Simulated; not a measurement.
# GeH4O (triplet): from Hartree-Fock to the top rungs at distance Ge1–H5 along a hydrogen transfer = 1.742 Å, cc-pVDZ

How much of the correlation energy of GeH4O (triplet) does each wave-function method recover here?

Computed with an electronic-structure code, Gaussian basis. Level: cc-pVDZ, core rule «outside noble gas», up to 15 orbitals frozen.

The runs, in order: UHF; CCSD(T) on ROHF; CCSD(T) on UHF; BCCD(T) on ROHF; CISD; CCSDT(Q) on ROHF; CCSDT(Q) on UHF; CASSCF and MRCISD+Q, 4 electrons in 4 orbitals; CASSCF and NEVPT2, 4 electrons in 4 orbitals.

15 further runs of the same task are left out: 13 that didn't finish, 2 set aside as unsound or not needed.

## 1. The system

The geometry derives from fragments relaxed apart (PBE0/def2-TZVP) and kept rigid, so it is no stationary point. A hydrogen atom is moved between rigid fragments. No spin-orbit coupling is included. The filled d shell of Ge may be among the frozen orbitals whatever the setting's name suggests; the logs give the count.

6 atoms, charge 0, spin multiplicity 3.

Atoms are counted from 1 here; the program's logs count them from 0.

Bond lengths: Ge1–H2 1.534 Å, Ge1–H3 1.534 Å, Ge1–H4 1.534 Å, Ge1–H5 1.742 Å. Angles: H2–Ge1–H3 109.5°, H2–Ge1–H4 109.5°, H2–Ge1–H5 109.5°, H3–Ge1–H4 109.5°, H3–Ge1–H5 109.5°, H4–Ge1–H5 109.5°.

In the tables R marks a restricted open-shell determinant and U an unrestricted one; 'pair' is the active space of 4 electrons in 4 orbitals; energies count from the table's Hartree-Fock row.

## 2. UHF

File in.yaml:

```yaml
crystal:
  periodic: [false, false, false]
  atoms:
    - {symbol: Ge, position_ang: [-0.563534, 0.000000, 0.000000]}
    - {symbol: H, position_ang: [-1.074984, 1.446599, 0.000000]}
    - {symbol: H, position_ang: [-1.074984, -0.723300, 1.252792]}
    - {symbol: H, position_ang: [-1.074984, -0.723299, -1.252792]}
    - {symbol: H, position_ang: [1.178466, 0.000000, 0.000000]}
    - {symbol: O, position_ang: [2.687466, 0.000000, 0.000000]}
basis:
  gaussian: {orbitals: cc-pVDZ}
magnetization: {spin_polarized: true, initial_magnetization: 2}
hamiltonian: {xc: hf}
output: {orbitals: {seedname: orbitals}}
```

Command:

```sh
> dft run in.yaml --threads 1 --pin off --events-out ev --progress --plain --max-ram 2393MiB
```

The program printed:

```text
Functional definition: HF
  name "HF"
  cite "Fock, Z. Phys. 61, 126 (1930) doi:10.1007/BF01340294"
  parent pbe
  exchange = exact_x
  correlation = 0
624 factors; integrals over basis functions are off by at most 1.5e-3 eV
mean field evaluation 1: about -58567.5849 eV, gradient 1.3e1 eV
mean field evaluation 2: about -58567.6028 eV, gradient 1.3e1 eV
mean field evaluation 4: about -58569.5345 eV, gradient 3.3e0 eV
mean field evaluation 8: about -58569.8385 eV, gradient 6.0e-1 eV
mean field evaluation 16: about -58569.8475 eV, gradient 2.8e-5 eV
mean field evaluation 32: about -58569.8475 eV, gradient 4.0e-4 eV
mean field evaluation 64: about -58569.5590 eV, gradient 7.3e-1 eV
mean field evaluation 96: about -58569.8475 eV, gradient 1.8e-4 eV
mean field evaluation 128: about -58569.1512 eV, gradient 7.5e0 eV
mean field evaluation 160: about -58569.3496 eV, gradient 2.3e0 eV
mean field evaluation 192: about -58569.8475 eV, gradient 6.7e-6 eV
mean field -58569.84745750 eV, -2152.4021939945 hartree, gradient 4.4e-6 eV, S^2 2.036696; 7 other end points of the search recorded, 0 dependent functions left out
reference -58569.84745750 eV, -2152.4021939945 hartree; 23, 21 occupied and 38, 40 virtual orbitals, 624 factors
Total energy: -58569.84745750 eV, -2152.4021939945 hartree
```

Run time: 10 s. Hardware: 1 thread of Intel Xeon Platinum 8375C at 2.90GHz, shared host.

From the report: ⟨S²⟩ of the determinant 2.037 (pure triplet: 2.00).

## 3. CCSD(T) on ROHF

in.yaml: that of step 2 with these lines changed.

```diff
@@ -11,4 +11,3 @@
   gaussian: {orbitals: cc-pVDZ}
-magnetization: {spin_polarized: true, initial_magnetization: 2}
-hamiltonian: {xc: hf}
-output: {orbitals: {seedname: orbitals}}
+magnetization: {spin_polarized: false, initial_magnetization: 2}
+correlation: {method: ccsd_t, electrons: outside_noble_gas}
```

The command is unchanged.

The program printed:

```text
Functional definition: HF
  name "HF"
  cite "Fock, Z. Phys. 61, 126 (1930) doi:10.1007/BF01340294"
  parent pbe
  exchange = exact_x
  correlation = 0
624 factors; integrals over basis functions are off by at most 1.5e-3 eV
mean field evaluation 1: about -58566.5638 eV, gradient 1.7e1 eV
mean field evaluation 2: about -58566.5777 eV, gradient 1.7e1 eV
mean field evaluation 4: about -58569.0606 eV, gradient 3.9e0 eV
mean field evaluation 8: about -58569.5853 eV, gradient 9.0e-1 eV
mean field evaluation 16: about -58566.5550 eV, gradient 1.7e1 eV
mean field evaluation 32: about -58569.5966 eV, gradient 6.4e-4 eV
mean field evaluation 64: about -58556.3923 eV, gradient 4.3e1 eV
mean field evaluation 96: about -58569.5966 eV, gradient 1.7e-6 eV
mean field evaluation 128: about -58569.5966 eV, gradient 6.2e-5 eV
mean field evaluation 160: about -58569.1237 eV, gradient 1.7e-3 eV
mean field evaluation 192: about -58569.5923 eV, gradient 6.0e-1 eV
mean field evaluation 224: about -58562.7821 eV, gradient 9.3e-4 eV
mean field evaluation 256: about -58568.9966 eV, gradient 3.1e0 eV
mean field evaluation 288: about -58563.2576 eV, gradient 2.8e-3 eV
mean field evaluation 320: about -58569.5965 eV, gradient 9.3e-2 eV
mean field evaluation 352: about -58563.2576 eV, gradient 1.6e-3 eV
mean field -58569.59662563 eV, -2152.3929760933 hartree, gradient 5.0e-6 eV, S^2 2.000000; 13 other end points of the search recorded, 0 dependent functions left out
mean field evaluation 384: about -58569.8364 eV, gradient 5.6e-1 eV
mean field evaluation 416: about -58569.1656 eV, gradient 3.1e0 eV
determinant -58569.59662563 eV, -2152.3929760933 hartree, with singles and doubles -58577.28588206 eV, -2152.6755510554 hartree
determinant -58569.12374643 eV, -2152.3755981033 hartree, with singles and doubles -58576.53795538 eV, -2152.6480652567 hartree
determinant -58562.55618570 eV, -2152.1342446983 hartree, with singles and doubles -58571.16704277 eV, -2152.4506878588 hartree
15 core orbitals not correlated: weight in the atoms' cores, before any rotation towards them, 0.999 or more for the frozen orbitals, at most 0.000 for the correlated occupied ones
reference -58569.59662563 eV, -2152.3929760933 hartree; 8, 6 occupied and 38, 40 virtual orbitals, 624 factors
second order -6.23753768 eV of doubles, -0.13596965 eV of singles
cycle   1  -7.68987988 eV  change   -6.2e-4 eV  update   1.4e-3
cycle   2  -7.69091384 eV  change   -1.0e-3 eV  update   9.1e-4
cycle   3  -7.69158560 eV  change   -6.7e-4 eV  update   5.6e-4
cycle   4  -7.69185995 eV  change   -2.7e-4 eV  update   2.6e-4
cycle   5  -7.69223262 eV  change   -3.7e-4 eV  update   1.0e-4
cycle   6  -7.69242802 eV  change   -2.0e-4 eV  update   3.3e-5
cycle   7  -7.69244572 eV  change   -1.8e-5 eV  update   1.2e-5
cycle   8  -7.69242781 eV  change    1.8e-5 eV  update   5.2e-6
cycle   9  -7.69242637 eV  change    1.4e-6 eV  update   1.7e-6
perturbative correction -0.12679998 eV, -0.0046598133 hartree
Total energy: -58577.41585198 eV, -2152.6803273616 hartree
```

Run time: 27 s. Hardware: 1 thread of Intel Xeon Platinum 8375C at 2.90GHz, shared host.

From the report: correlation -7.8192 eV; T1 0.033; largest double amplitude 0.05.

## 4. CCSD(T) on UHF

in.yaml: that of step 3 with these lines changed.

```diff
@@ -11,3 +11,3 @@
   gaussian: {orbitals: cc-pVDZ}
-magnetization: {spin_polarized: false, initial_magnetization: 2}
+magnetization: {spin_polarized: true, initial_magnetization: 2}
 correlation: {method: ccsd_t, electrons: outside_noble_gas}
```

Same command.

The program printed:

```text
Functional definition: HF
  name "HF"
  cite "Fock, Z. Phys. 61, 126 (1930) doi:10.1007/BF01340294"
  parent pbe
  exchange = exact_x
  correlation = 0
624 factors; integrals over basis functions are off by at most 1.5e-3 eV
mean field evaluation 1: about -58567.5849 eV, gradient 1.3e1 eV
mean field evaluation 2: about -58567.6028 eV, gradient 1.3e1 eV
mean field evaluation 4: about -58569.5345 eV, gradient 3.3e0 eV
mean field evaluation 8: about -58569.8385 eV, gradient 6.0e-1 eV
mean field evaluation 16: about -58569.8475 eV, gradient 2.4e-6 eV
mean field evaluation 32: about -58569.8474 eV, gradient 2.0e-2 eV
mean field evaluation 64: about -58569.8474 eV, gradient 1.5e-2 eV
mean field evaluation 96: about -58569.8475 eV, gradient 7.3e-6 eV
mean field evaluation 128: about -58569.8475 eV, gradient 1.2e-6 eV
mean field evaluation 160: about -58569.8379 eV, gradient 7.0e-1 eV
mean field evaluation 192: about -58569.2732 eV, gradient 4.2e-4 eV
mean field evaluation 224: about -58569.8475 eV, gradient 4.5e-4 eV
mean field evaluation 256: about -58563.5838 eV, gradient 4.4e-1 eV
mean field -58569.84745750 eV, -2152.4021939945 hartree, gradient 2.6e-6 eV, S^2 2.036696; 11 other end points of the search recorded, 0 dependent functions left out
determinant -58569.84745750 eV, -2152.4021939945 hartree, with singles and doubles -58577.29158145 eV, -2152.6757605040 hartree
determinant -58569.27319391 eV, -2152.3810901970 hartree, with singles and doubles -58576.54025780 eV, -2152.6481498689 hartree
15 core orbitals not correlated: weight in the atoms' cores, before any rotation towards them, 0.999 or more for the frozen orbitals, at most 0.000 for the correlated occupied ones
reference -58569.84745750 eV, -2152.4021939945 hartree; 8, 6 occupied and 38, 40 virtual orbitals, 624 factors
second order -6.16250956 eV of doubles, -0.00000000 eV of singles
cycle   1  -7.44462879 eV  change   -5.0e-4 eV  update   1.7e-3
cycle   2  -7.44601502 eV  change   -1.4e-3 eV  update   1.1e-3
cycle   3  -7.44660328 eV  change   -5.9e-4 eV  update   6.1e-4
cycle   4  -7.44670840 eV  change   -1.1e-4 eV  update   2.4e-4
cycle   5  -7.44699016 eV  change   -2.8e-4 eV  update   8.7e-5
cycle   6  -7.44719181 eV  change   -2.0e-4 eV  update   3.0e-5
cycle   7  -7.44723147 eV  change   -4.0e-5 eV  update   1.1e-5
cycle   8  -7.44722790 eV  change    3.6e-6 eV  update   4.1e-6
perturbative correction -0.12291343 eV, -0.0045169851 hartree
Total energy: -58577.41759882 eV, -2152.6803915570 hartree
```

It took 19 s on 1 thread of Intel Xeon Platinum 8375C at 2.90GHz, shared host.

From the report: ⟨S²⟩ of the determinant 2.037 (pure triplet: 2.00); correlation -7.5701 eV; T1 0.020; largest double amplitude 0.05.

## 5. BCCD(T) on ROHF

in.yaml: that of step 4 with these lines changed.

```diff
@@ -11,3 +11,3 @@
   gaussian: {orbitals: cc-pVDZ}
-magnetization: {spin_polarized: true, initial_magnetization: 2}
-correlation: {method: ccsd_t, electrons: outside_noble_gas}
+magnetization: {spin_polarized: false, initial_magnetization: 2}
+correlation: {method: bccd_t, electrons: outside_noble_gas}
```

Launched as before.

The program printed:

```text
Functional definition: HF
  name "HF"
  cite "Fock, Z. Phys. 61, 126 (1930) doi:10.1007/BF01340294"
  parent pbe
  exchange = exact_x
  correlation = 0
624 factors; integrals over basis functions are off by at most 1.5e-3 eV
mean field evaluation 1: about -58566.5638 eV, gradient 1.7e1 eV
mean field evaluation 2: about -58566.5777 eV, gradient 1.7e1 eV
mean field evaluation 4: about -58569.0606 eV, gradient 3.9e0 eV
mean field evaluation 8: about -58569.5853 eV, gradient 9.0e-1 eV
mean field evaluation 16: about -58566.5550 eV, gradient 1.7e1 eV
mean field evaluation 32: about -58569.5966 eV, gradient 6.4e-4 eV
mean field evaluation 64: about -58556.3923 eV, gradient 4.3e1 eV
mean field evaluation 96: about -58569.5966 eV, gradient 1.7e-6 eV
mean field evaluation 128: about -58569.5966 eV, gradient 6.2e-5 eV
mean field evaluation 160: about -58569.1237 eV, gradient 1.7e-3 eV
mean field evaluation 192: about -58569.5923 eV, gradient 6.0e-1 eV
mean field evaluation 224: about -58562.7821 eV, gradient 9.3e-4 eV
mean field evaluation 256: about -58568.9966 eV, gradient 3.1e0 eV
mean field evaluation 288: about -58563.2576 eV, gradient 2.8e-3 eV
mean field evaluation 320: about -58569.5965 eV, gradient 9.3e-2 eV
mean field evaluation 352: about -58563.2576 eV, gradient 1.6e-3 eV
mean field -58569.59662563 eV, -2152.3929760933 hartree, gradient 5.0e-6 eV, S^2 2.000000; 13 other end points of the search recorded, 0 dependent functions left out
mean field evaluation 384: about -58569.8364 eV, gradient 5.6e-1 eV
mean field evaluation 416: about -58569.1656 eV, gradient 3.1e0 eV
determinant -58569.59662563 eV, -2152.3929760933 hartree, with singles and doubles -58577.28588206 eV, -2152.6755510554 hartree
determinant -58569.12374643 eV, -2152.3755981033 hartree, with singles and doubles -58576.53795538 eV, -2152.6480652567 hartree
determinant -58562.55618570 eV, -2152.1342446983 hartree, with singles and doubles -58571.16704277 eV, -2152.4506878588 hartree
15 core orbitals not correlated: weight in the atoms' cores, before any rotation towards them, 0.999 or more for the frozen orbitals, at most 0.000 for the correlated occupied ones
reference -58569.59662563 eV, -2152.3929760933 hartree; 8, 6 occupied and 38, 40 virtual orbitals, 624 factors
second order -6.23753768 eV of doubles, -0.13596965 eV of singles
cycle   1  -7.69082032 eV  change   -1.6e-3 eV  update   1.2e-2
cycle   2  -7.68881089 eV  change    2.0e-3 eV  update   4.7e-3
cycle   3  -7.68466678 eV  change    4.1e-3 eV  update   3.2e-3
cycle   4  -7.68435515 eV  change    3.1e-4 eV  update   1.4e-3
cycle   5  -7.68521023 eV  change   -8.6e-4 eV  update   5.6e-4
cycle   6  -7.68533982 eV  change   -1.3e-4 eV  update   2.8e-4
cycle   7  -7.68543584 eV  change   -9.6e-5 eV  update   1.3e-4
cycle   8  -7.68548817 eV  change   -5.2e-5 eV  update   5.1e-5
cycle   9  -7.68549385 eV  change   -5.7e-6 eV  update   1.6e-5
perturbative correction -0.13359904 eV, -0.0049096742 hartree
Total energy: -58577.41571852 eV, -2152.6803224572 hartree
```

Wall time 21 s (1 thread of Intel Xeon Platinum 8375C at 2.90GHz, shared host).

From the report: correlation -7.8191 eV; largest double amplitude 0.05.

## 6. CISD

in.yaml: that of step 5 with these lines changed.

```diff
@@ -12,2 +12,2 @@
 magnetization: {spin_polarized: false, initial_magnetization: 2}
-correlation: {method: bccd_t, electrons: outside_noble_gas}
+correlation: {active_space: {ras: {orbitals: [6, 2, 38], electrons: 14, max_holes: 2, max_particles: 2}, fixed_orbitals: true}}
```

The command is unchanged.

The program printed:

```text
Functional definition: HF
  name "HF"
  cite "Fock, Z. Phys. 61, 126 (1930) doi:10.1007/BF01340294"
  parent pbe
  exchange = exact_x
  correlation = 0
624 factors; integrals over basis functions are off by at most 1.5e-3 eV
mean field evaluation 1: about -58566.5638 eV, gradient 1.7e1 eV
mean field evaluation 2: about -58566.5777 eV, gradient 1.7e1 eV
mean field evaluation 4: about -58569.0606 eV, gradient 3.9e0 eV
mean field evaluation 8: about -58569.5853 eV, gradient 9.0e-1 eV
mean field evaluation 16: about -58556.3454 eV, gradient 4.3e1 eV
mean field evaluation 32: about -58569.5966 eV, gradient 7.1e-5 eV
mean field evaluation 64: about -58569.5966 eV, gradient 1.3e-2 eV
mean field evaluation 96: about -58569.5965 eV, gradient 1.1e-2 eV
mean field evaluation 128: about -58569.5966 eV, gradient 2.6e-6 eV
mean field evaluation 160: about -58569.5966 eV, gradient 2.2e-6 eV
mean field evaluation 192: about -58569.5966 eV, gradient 2.1e-5 eV
mean field -58569.59662563 eV, -2152.3929760933 hartree, gradient 5.0e-6 eV, S^2 2.000000; 12 other end points of the search recorded, 0 dependent functions left out
reference -58569.59662563 eV, -2152.3929760933 hartree; 23, 21 occupied and 38, 40 virtual orbitals, 624 factors
state -58576.62249310 eV, -2152.6511719605 hartree
Total energy: -58576.62249310 eV, -2152.6511719605 hartree
```

Run time: 19 s. Hardware: 1 thread of Intel Xeon Platinum 8375C at 2.90GHz, shared host.

From the report: 449,452 determinants.

## 7. CCSDT(Q) on ROHF

in.yaml: that of step 6 with these lines changed.

```diff
@@ -12,2 +12,2 @@
 magnetization: {spin_polarized: false, initial_magnetization: 2}
-correlation: {active_space: {ras: {orbitals: [6, 2, 38], electrons: 14, max_holes: 2, max_particles: 2}, fixed_orbitals: true}}
+correlation: {method: ccsdt_q, electrons: outside_noble_gas}
```

Launched as before.

The program printed:

```text
Functional definition: HF
  name "HF"
  cite "Fock, Z. Phys. 61, 126 (1930) doi:10.1007/BF01340294"
  parent pbe
  exchange = exact_x
  correlation = 0
1148 factors; integrals over basis functions are off by at most 2.2e-7 eV
mean field evaluation 1: about -58566.5563 eV, gradient 1.7e1 eV
mean field evaluation 2: about -58566.5749 eV, gradient 1.7e1 eV
mean field evaluation 4: about -58569.0607 eV, gradient 3.9e0 eV
mean field evaluation 8: about -58569.5855 eV, gradient 9.0e-1 eV
mean field evaluation 16: about -58566.5474 eV, gradient 1.7e1 eV
mean field evaluation 32: about -58569.5968 eV, gradient 7.0e-4 eV
mean field evaluation 64: about -58562.5563 eV, gradient 4.8e-3 eV
mean field evaluation 96: about -58562.6735 eV, gradient 9.7e-1 eV
mean field evaluation 128: about -58569.5968 eV, gradient 1.2e-6 eV
mean field evaluation 160: about -58569.5968 eV, gradient 1.3e-2 eV
mean field evaluation 192: about -58569.5968 eV, gradient 5.5e-6 eV
mean field evaluation 224: about -58562.5543 eV, gradient 3.9e-1 eV
mean field evaluation 256: about -58569.1239 eV, gradient 8.6e-4 eV
mean field evaluation 288: about -58568.9065 eV, gradient 4.3e0 eV
mean field evaluation 320: about -58562.6097 eV, gradient 2.0e1 eV
mean field evaluation 352: about -58563.2575 eV, gradient 2.9e-1 eV
mean field -58569.59676669 eV, -2152.3929812771 hartree, gradient 5.1e-6 eV, S^2 2.000000; 12 other end points of the search recorded, 0 dependent functions left out
mean field evaluation 384: about -58569.8476 eV, gradient 1.0e-4 eV
mean field evaluation 416: about -58569.8476 eV, gradient 2.7e-2 eV
determinant -58569.59676669 eV, -2152.3929812771 hartree, with singles and doubles -58577.28602321 eV, -2152.6755562425 hartree
determinant -58569.12387712 eV, -2152.3756029062 hartree, with singles and doubles -58576.53808865 eV, -2152.6480701541 hartree
determinant -58562.55631333 eV, -2152.1342493884 hartree, with singles and doubles -58571.16718066 eV, -2152.4506929262 hartree
15 core orbitals not correlated: weight in the atoms' cores, before any rotation towards them, 0.999 or more for the frozen orbitals, at most 0.000 for the correlated occupied ones
reference -58569.59676669 eV, -2152.3929812771 hartree; 8, 6 occupied and 38, 40 virtual orbitals, 1148 factors
second order -6.23758984 eV of doubles, -0.13596890 eV of singles
cycle   1  -7.28448803 eV  change   -9.1e-1 eV  update   8.1e-2
cycle   2  -7.74427654 eV  change   -4.6e-1 eV  update   3.6e-2
cycle   3  -7.82556138 eV  change   -8.1e-2 eV  update   2.2e-2
cycle   4  -7.83350277 eV  change   -7.9e-3 eV  update   1.3e-2
cycle   5  -7.83868195 eV  change   -5.2e-3 eV  update   6.5e-3
cycle   6  -7.84338898 eV  change   -4.7e-3 eV  update   3.3e-3
cycle   7  -7.84424388 eV  change   -8.5e-4 eV  update   1.4e-3
cycle   8  -7.84528545 eV  change   -1.0e-3 eV  update   7.1e-4
cycle   9  -7.84605517 eV  change   -7.7e-4 eV  update   3.9e-4
cycle  10  -7.84583174 eV  change    2.2e-4 eV  update   2.1e-4
cycle  11  -7.84585432 eV  change   -2.3e-5 eV  update   1.2e-4
cycle  12  -7.84592706 eV  change   -7.3e-5 eV  update   4.8e-5
cycle  13  -7.84594884 eV  change   -2.2e-5 eV  update   2.8e-5
cycle  14  -7.84598704 eV  change   -3.8e-5 eV  update   1.5e-5
cycle  15  -7.84599289 eV  change   -5.8e-6 eV  update   5.9e-6
cycle  16  -7.84598781 eV  change    5.1e-6 eV  update   2.8e-6
cycle  17  -7.84598415 eV  change    3.7e-6 eV  update   1.7e-6
cycle  18  -7.84598277 eV  change    1.4e-6 eV  update   7.6e-7
perturbative correction -0.00732516 eV, -0.0002691947 hartree
Total energy: -58577.45007461 eV, -2152.6815850203 hartree
```

It took 2 min on 1 thread of Intel Xeon Platinum 8375C at 2.90GHz, shared host; peak memory 0.95 GiB.

From the report: correlation -7.8533 eV; T1 0.034; largest double amplitude 0.05.

[end of part 1 of 2]
